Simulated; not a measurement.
# MgS: ab initio molecular dynamics

Aim: for MgS, run short molecular dynamics at set temperatures.

Method: DFT PBE, scalar-relativistic, plane waves, PAW.

### Step 1. The structure to begin with

The structure is hexagonal, space group P6_3mc (No. 186). Conventional cell: a = 4.035 Å, b = 4.035 Å, c = 6.432 Å, α = 90.00°, β = 90.00°, γ = 120.00°. Mg (site symmetry 3m) has 4 S at 2.45 to 2.47 Å as nearest neighbours. Around S (site symmetry 3m) lie 4 Mg at 2.45 to 2.47 Å.

Coordinates:

```
CELL_PARAMETERS angstrom
2.01731 3.49409 -6.43229
2.01731 3.49409 6.43229
4.03462 -6.98817 0.00000
ATOMIC_POSITIONS crystal
Mg 0.08546 0.58121 0.66667
Mg 0.08546 0.58121 0.16667
Mg 0.58546 0.08121 0.66667
Mg 0.58546 0.08121 0.16667
Mg 0.66879 0.66454 0.33333
Mg 0.66879 0.66454 0.83333
Mg 0.16879 0.16454 0.33333
Mg 0.16879 0.16454 0.83333
S 0.97704 0.35629 0.33333
S 0.97704 0.35629 0.83333
S 0.47704 0.85629 0.33333
S 0.47704 0.85629 0.83333
S 0.89371 0.77296 0.66667
S 0.89371 0.77296 0.16667
S 0.39371 0.27296 0.66667
S 0.39371 0.27296 0.16667
```

It goes back to an entry of the Materials Project, which need not be the stable form.

No relaxation comes first: the listed cell is the starting point.

### Step 2. Reference: the perfect supercell

File input.yaml:

```yaml
crystal:
  lattice:
    - [2.0173112034, 3.494085499, -6.43229418]
    - [2.0173112034, 3.494085499, 6.43229418]
    - [4.0346224068, -6.988170998, 0.0]
  atoms:
    - { symbol: Mg, position: [0.0854559083, 0.5812107583, 0.6666666667] }
    - { symbol: Mg, position: [0.0854559083, 0.5812107583, 0.1666666667] }
    - { symbol: Mg, position: [0.5854559083, 0.0812107583, 0.6666666667] }
    - { symbol: Mg, position: [0.5854559083, 0.0812107583, 0.1666666667] }
    - { symbol: Mg, position: [0.6687892417, 0.6645440917, 0.3333333333] }
    - { symbol: Mg, position: [0.6687892417, 0.6645440917, 0.8333333333] }
    - { symbol: Mg, position: [0.1687892417, 0.1645440917, 0.3333333333] }
    - { symbol: Mg, position: [0.1687892417, 0.1645440917, 0.8333333333] }
    - { symbol: S, position: [0.9770445917, 0.3562887417, 0.3333333333] }
    - { symbol: S, position: [0.9770445917, 0.3562887417, 0.8333333333] }
    - { symbol: S, position: [0.4770445917, 0.8562887417, 0.3333333333] }
    - { symbol: S, position: [0.4770445917, 0.8562887417, 0.8333333333] }
    - { symbol: S, position: [0.8937112583, 0.7729554083, 0.6666666667] }
    - { symbol: S, position: [0.8937112583, 0.7729554083, 0.1666666667] }
    - { symbol: S, position: [0.3937112583, 0.2729554083, 0.6666666667] }
    - { symbol: S, position: [0.3937112583, 0.2729554083, 0.1666666667] }
  symmetry: { detect: false }
basis:
  ecutwfc: 420
kpoints:
  mp_grid: { grid: [2, 2, 2], shift: [0.5, 0.5, 0.5] }
hamiltonian:
  xc: pbe
scf:
  occupations: { method: gaussian, width: 0.1 }
output:
  forces: true
  stress: true
  eigenvalues: true
```

On the command line:

```console
$ dft run input.yaml --threads 4 --pin off --max-ram 5120MiB --backend cpu --events-out ev --progress --plain --runs-dir out
```

Standard output (excerpt; [...] marks lines left out):

```text
Warning: RAYON_NUM_THREADS=4 ignored (pool sized by the plan → 4); use --threads N
[...]
Pseudopotentials: kind: paw
Pseudopotential: Mg, paw, valence charge 10, recommended cutoff 420 eV (normal), Mg.paw
Pseudopotential: S, paw, valence charge 6, recommended cutoff 420 eV (normal), S.paw
Functional definition: PBE
[...]
Crystal: 16 atoms, lattice volume = 362.712 Å³
Basis set: ecut = 420 eV, 7111 PW (Γ), exchange–correlation on 108×108×108 points (8 copies of the dense FFT grid, shifted against one another)
Bands: 80, of which v1, the nominal top of the filled ones, is band 64 counted from 1 (63 counted from 0)
Symmetry: 1 space group operations
k-points: 4 of 8 (time reversal used)
[...]
SCF iter   1: F=—  HF=-22629.906975 eV  |F-HF|=—  |Δ(HF+E_count)|=         —  Δρ=4.75e-4  dr2=9.56e-4  ethr=1.77e-3  ⟨swp⟩=11.5  Hψ=1596  notcnv=0
[...]
SCF iter   6: F=-22629.905989 eV  HF=-22629.905989 eV  |F-HF|=1.05e-8  |Δ(HF+E_count)|=   1.48e-7  Δρ=1.31e-6  dr2=6.62e-9  ethr=5.75e-11  ⟨swp⟩=6.8  Hψ=1256  notcnv=0
[...]
SCF converged after 6 iterations
Free energy (F): -22629.905989 eV
[...]
E sigma→0 (E₀):  -22629.905989 eV
Fermi energy:    5.446649 eV
[...]
--- Forces (eV/Å), atoms counted from 1 ---
  atom   1  Mg     0.00239015    -0.00138071     0.04689659
  atom   2  Mg     0.00239127    -0.00138003     0.04689735
  atom   3  Mg     0.00238823    -0.00138069     0.04689691
  atom   4  Mg     0.00238977    -0.00138225     0.04689793
  atom   5  Mg    -0.00238844     0.00138105     0.04690127
  atom   6  Mg    -0.00238945     0.00138143     0.04690265
  atom   7  Mg    -0.00239045     0.00137968     0.04690014
  atom   8  Mg    -0.00239215     0.00138163     0.04690097
[...]
--- Stress (GPa, compression-positive) ---
        1.079483       0.087274      -0.000000
        0.087274       1.180250      -0.000000
       -0.000000      -0.000000       0.918801
  P = ⅓ Tr σ = 1.0595 GPa (10.595 kbar)
--- Band table (eV) ---
[...]
```

It took 5.3 s on 4 threads of Arm Neoverse N1, shared host; peak memory 0.79 GiB.

### Step 3. Molecular dynamics, 2600 K

27 steps of 6 fs with a Langevin thermostat, velocities drawn for 2600 K, at 1.10 times the reference volume.

Edit input.yaml of step 2 so:

```diff
@@ -2,5 +2,5 @@
   lattice:
-    - [2.0173112034, 3.494085499, -6.43229418]
-    - [2.0173112034, 3.494085499, 6.43229418]
-    - [4.0346224068, -6.988170998, 0.0]
+    - [2.082430242, 3.6068749823, -6.6399293788]
+    - [2.082430242, 3.6068749823, 6.6399293788]
+    - [4.1648604839, -7.2137499646, 0.0]
   atoms:
@@ -22,3 +22,2 @@
     - { symbol: S, position: [0.3937112583, 0.2729554083, 0.1666666667] }
-  symmetry: { detect: false }
 basis:
@@ -30,3 +29,5 @@
 scf:
-  occupations: { method: gaussian, width: 0.1 }
+  occupations: { method: fermi_dirac, width: 0.2241 }
+  lower_state_search: "off"
+  convergence: { dr2_threshold: 1.0e-07 }
 output:
@@ -34,2 +35,9 @@
   stress: true
-  eigenvalues: true
+md:
+  timestep: 6.0
+  n_steps: 27
+  ensemble: nvt_langevin
+  temperature: 2600.0
+  initial_velocities: maxwell_boltzmann
+  seed: 47493
+  friction: 0.05
```

On the command line:

```console
$ dft run input.yaml --threads 4 --pin off --max-ram 5120MiB --backend cpu --events-out ev --progress --plain --runs-dir out
```

Standard output (excerpt; [...] marks lines left out):

```text
Warning: md: disabling space-group detection — thermal motion breaks the input geometry's symmetry, so no spatial operation reduces the k-mesh or symmetrises the density; time reversal is kept, so that k and −k are solved as one point where they differ and the mesh holds both, and exact [...]
Warning: output.stress: scf.convergence.dr2_threshold = 1e-7 eV (the SCF's general default) is looser than the 1.6e-9 eV advised for a printed stress (1e-10 eV for each atom of the cell: 16). What an SCF threshold leaves in a stress goes as its square root, and in the free energy as the [...]
Warning: RAYON_NUM_THREADS=4 ignored (pool sized by the plan → 4); use --threads N
band count auto-derived: 85 (N_el = 128.0; filled up to band 64; 80 by the electrons, moments and atoms)
[...]
[... 4 set-up lines as earlier in the session ...]
[...]
Crystal: 16 atoms, lattice volume = 398.984 Å³
[...]
md step    26: t =   156.00 fs  T =  1834.6 K  F+E_penalty+E_count = -22623.30287993 eV  E_kin = 3.794271 eV  P_inst = -1.0285 GPa  (8 SCF iters)
[...]
md step    27: t =   162.00 fs  T =  2065.5 K  F+E_penalty+E_count = -22624.01445223 eV  E_kin = 4.271762 eV  P_inst = -1.2545 GPa  (8 SCF iters)
SCF converged after 8 iterations
Free energy (F): -22624.014452 eV
[...]
E sigma→0 (E₀):  -22624.007911 eV
Entropy (-TS):   -0.013083 eV (-0.818 meV/atom)
Fermi energy:    4.573606 eV
[...]
--- Forces (eV/Å), atoms counted from 1 ---
  atom   1  Mg    -0.54000080     0.99221642    -0.08968667
  atom   2  Mg     0.83299905    -0.17176743    -0.22735884
  atom   3  Mg    -0.15672185     0.59767948    -1.16041049
  atom   4  Mg     0.11179770    -0.15011187    -1.27842406
  atom   5  Mg    -0.69739555    -2.78072840     0.91338801
  atom   6  Mg    -0.50138466    -1.40117142     0.28016577
  atom   7  Mg     0.29903804    -0.00051110    -0.63408263
  atom   8  Mg    -0.61896058    -0.58349314     0.78459605
[...]
--- Stress (GPa, compression-positive) ---
       -5.679566      -0.315598      -0.053465
       -0.315598       0.781259      -0.563446
       -0.053465      -0.563446      -2.296099
  P = ⅓ Tr σ = -2.3981 GPa (-23.981 kbar)
--- MD trajectory: 27 steps, t = 0.0 → 162.0 fs ---
  final state: T = 2065.5 K   F+E_penalty+E_count = -22624.01445223 eV   E_kin = 4.271762 eV
```

Run time: 2.9 min. Hardware: 4 threads of Arm Neoverse N1, shared host; peak memory 0.95 GiB.

### Step 4. The trajectory in numbers

Step by step (energy changes from step 0; pressure with its kinetic part):

```csv
time (fs),T (K),potential (meV/atom),pressure (GPa)
0.0,2438,0.0,-2.3
6.0,2490,28.4,-1.9
12.0,1558,88.0,-1.6
18.0,1282,132.9,-1.2
24.0,1644,155.3,-1.0
30.0,2411,186.2,-0.3
36.0,2724,225.9,0.2
42.0,1815,257.3,-0.2
48.0,1656,253.3,-0.6
54.0,1856,232.1,-0.9
60.0,2438,224.7,-0.7
66.0,1975,229.9,-1.0
72.0,2509,237.0,-0.8
78.0,2288,243.8,-0.8
84.0,1560,260.3,-0.8
90.0,1696,273.0,-0.6
96.0,1945,282.8,-0.5
102.0,2276,286.2,-0.3
108.0,2313,302.8,-0.1
114.0,2869,354.5,0.7
120.0,2270,427.6,1.1
126.0,2219,454.5,1.2
132.0,2524,399.9,0.3
138.0,3132,358.5,0.0
144.0,2509,376.7,-0.5
150.0,2850,394.2,-0.5
156.0,1835,391.8,-1.0
162.0,2066,347.3,-1.3
```

Frames as positions (Å) and forces (eV/Å):

```xyz
16
Lattice="2.082 3.607 -6.640 2.082 3.607 6.640 4.165 -7.214 0.000" Properties=species:S:1:pos:R:3:forces:R:3 pbc="T T T" time_fs=108.0 T_K=2313
Mg    4.764   -2.743    3.864   -0.233   -0.146   -2.353
Mg    2.061    1.164    2.995    0.315   -0.279    0.502
Mg    3.659   -2.766   -3.894    0.542    0.777    0.876
Mg    2.192    1.572   -3.181    1.017   -0.353   -1.231
Mg    4.602    2.411   -0.435   -0.714   -0.127    0.327
Mg    6.956   -1.314    0.000   -0.683   -0.433   -1.058
Mg    2.143   -1.458    0.456    1.571    0.688   -0.247
Mg    4.456   -4.785    0.277   -0.193    0.516   -0.718
S     4.719    2.059   -3.847   -1.137    1.035    0.682
S     6.033   -1.390   -3.970    0.979   -0.144    0.390
S     3.985    2.327    2.024    0.081    0.099    0.047
S     6.509   -1.381    2.253   -0.714   -0.371    1.174
S     6.640    1.039   -0.558   -0.377    0.035    1.067
S     4.779    4.841   -0.914   -2.241   -0.878   -1.223
S     3.873   -2.593   -0.718    1.394   -0.367   -0.540
S     1.872    0.997   -1.077    0.394   -0.055    2.306
16
Lattice="2.082 3.607 -6.640 2.082 3.607 6.640 4.165 -7.214 0.000" Properties=species:S:1:pos:R:3:forces:R:3 pbc="T T T" time_fs=162.0 T_K=2066
Mg    4.832   -2.784    3.785   -0.540    0.992   -0.090
Mg    1.861    1.139    3.123    0.833   -0.172   -0.227
Mg    3.862   -2.790   -3.287   -0.157    0.598   -1.160
Mg    2.145    1.198   -3.225    0.112   -0.150   -1.278
Mg    4.394    2.482   -0.371   -0.697   -2.781    0.913
Mg    6.780   -1.508   -0.229   -0.501   -1.401    0.280
Mg    2.417   -1.248    0.180    0.299   -0.001   -0.634
Mg    4.128   -4.607    0.276   -0.619   -0.583    0.785
S     4.700    2.351   -4.068   -1.510    0.047    0.459
S     5.907   -1.119   -3.711    0.948   -1.151   -1.398
S     4.174    2.148    2.049   -0.585    0.813    1.532
S     6.092   -1.267    2.119    0.923   -1.295    1.584
S     6.022    0.574   -0.449    0.612    2.895   -1.353
S     4.621    4.562   -0.958    0.405    2.693   -0.820
S     4.487   -2.701   -1.046   -0.861    1.059    1.182
S     1.717    1.552   -0.919    1.340   -1.562    0.226
```

Pair distribution functions g(r) over the second half, up to half the cell's height:

| r (Å) | Mg-S |
| --- | --- |
| 1.95 | 0.0 |
| 2.05 | 0.3 |
| 2.15 | 1.0 |
| 2.25 | 2.1 |
| 2.35 | 3.9 |
| 2.45 | 5.2 |
| 2.55 | 3.0 |
| 2.65 | 2.8 |
| 2.75 | 1.9 |
| 2.85 | 1.1 |
| 2.95 | 1.0 |
| 3.05 | 0.5 |

### Step 5. The last frame on a finer mesh

File input.yaml:

```yaml
crystal:
  lattice:
    - [2.082430242, 3.6068749823, -6.6399293788]
    - [2.082430242, 3.6068749823, 6.6399293788]
    - [4.1648604839, -7.2137499646, 0.0]
  atoms:
    - { symbol: Mg, position: [0.1020926655, 0.6720944702, 0.7730557741] }
    - { symbol: Mg, position: [0.0671930591, 0.5375477397, 0.144511111] }
    - { symbol: Mg, position: [0.5178246804, 0.0227758511, 0.6570406338] }
    - { symbol: Mg, position: [0.5833358741, 0.0976776386, 0.1744571035] }
    - { symbol: Mg, position: [0.7275082278, 0.6715731067, 0.3554894073] }
    - { symbol: Mg, position: [0.7267074986, 0.6921450893, 0.9184719258] }
    - { symbol: Mg, position: [0.1901112939, 0.2171973714, 0.3766175224] }
    - { symbol: Mg, position: [0.1555454633, 0.1970788735, 0.814890118] }
    - { symbol: S, position: [0.0336168003, 0.4209042469, 0.4013032893] }
    - { symbol: S, position: [0.910980594, 0.3520919865, 0.7866623893] }
    - { symbol: S, position: [0.4957109697, 0.804297745, 0.3522715624] }
    - { symbol: S, position: [0.483902691, 0.80305706, 0.8191525974] }
    - { symbol: S, position: [0.7966140062, 0.7290145966, 0.6831806612] }
    - { symbol: S, position: [0.9430178654, 0.7987831615, 0.2385342687] }
    - { symbol: S, position: [0.4302874984, 0.2727015266, 0.7258613268] }
    - { symbol: S, position: [0.3828775773, 0.2445026984, 0.0985701167] }
basis:
  ecutwfc: 420
kpoints:
  mp_grid: { grid: [4, 4, 4] }
hamiltonian:
  xc: pbe
scf:
  occupations: { method: fermi_dirac, width: 0.2241 }
output:
  forces: true
  stress: true
  eigenvalues: true
  populations: true
```

On the command line:

```console
$ dft run input.yaml --threads 4 --pin off --max-ram 5120MiB --backend cpu --events-out ev --progress --plain --runs-dir out
```

Standard output (excerpt; [...] marks lines left out):

```text
Warning: RAYON_NUM_THREADS=4 ignored (pool sized by the plan → 4); use --threads N
band count auto-derived: 85 (N_el = 128.0; filled up to band 64; 80 by the electrons, moments and atoms)
[...]
[... 4 set-up lines as earlier in the session ...]
[...]
Crystal: 16 atoms, lattice volume = 398.984 Å³
Basis set: ecut = 420 eV, 7759 PW (Γ), exchange–correlation on 108×108×120 points (8 copies of the dense FFT grid, shifted against one another)
Bands: 85, of which v1, the nominal top of the filled ones, is band 64 counted from 1 (63 counted from 0)
[... 1 set-up line as earlier in the session ...]
Space group: P1 (ITA 1), of the structure as read, at distance tolerance 7.4e-5 Å
k-points: 36 of 64 (time reversal used)
[...]
  atom   4  Mg     0.11008567    -0.14940317    -1.27790795
  atom   5  Mg    -0.69402731    -2.78215719     0.91523345
  atom   6  Mg    -0.50522826    -1.40016705     0.28439978
  atom   7  Mg     0.30129679    -0.00347101    -0.63194026
  atom   8  Mg    -0.61783952    -0.57945265     0.78312444
[...]
--- Stress (GPa, compression-positive) ---
       -5.624378      -0.365751      -0.059784
       -0.365751       0.790084      -0.574173
       -0.059784      -0.574172      -2.294763
  P = ⅓ Tr σ = -2.3764 GPa (-23.764 kbar)
--- Band table (eV; the first three rows and the last of 36) ---
[...]
--- Löwdin populations: 16 sites ---
  site symbol       q [e]
     0     Mg      8.6382
     1     Mg      8.6494
     2     Mg      8.5771
     3     Mg      8.6716
     4     Mg      8.5675
     5     Mg      8.5648
     6     Mg      8.6308
     7     Mg      8.6136
     8      S      7.2140
     9      S      7.2085
    10      S      7.2342
    11      S      7.2036
    12      S      7.2284
    13      S      7.2824
    14      S      7.2379
    15      S      7.2695
  spilling = 0.009441 (of n_electrons = 128.000000)
```

Run time: 65 s. Hardware: 4 threads of Arm Neoverse N1, shared host; peak memory 1.5 GiB.

By site:

```
atom  Löwdin electrons
 Mg1              8.64
 Mg2              8.65
 Mg3              8.58
 Mg4              8.67
 Mg5              8.57
 Mg6              8.56
 Mg7              8.63
 Mg8              8.61
  S9              7.21
 S10              7.21
 S11              7.23
 S12              7.20
 S13              7.23
 S14              7.28
 S15              7.24
 S16              7.27
```

The Löwdin counts miss 1.21 of the 128 electrons, which the atomic orbitals do not span, so they are no charges.

Against the trajectory's mesh the free energy moves by +2.3 meV/atom and the forces by up to 0.029 eV/Å.

### Step 6. What came out

| quantity | value |
| --- | --- |
| mean temperature, second half (2600 K run) | 2290 K, spread 442 K |
| mean pressure, second half (2600 K run) | -0.2 GPa |
| mean potential energy above the perfect cell (2600 K run) | 372 meV/atom |
| mean square move, first to last frame (2600 K run) | Mg 0.23, S 0.29 Å² |

**Reading.** Over the second half of the 2600 K run the temperature averages 2290 K, with a standard deviation of 442 K. Among the stored frames no atom gets farther than 1.0 Å from its first place (drift of the whole removed), against a shortest distance of 2.53 Å, so within this short run the atoms stay near their sites. The time step is on the long side for these atoms. The coarse mesh of the trajectory leaves force errors of up to 0.03 eV/Å. The trajectories are far too short for converged averages.
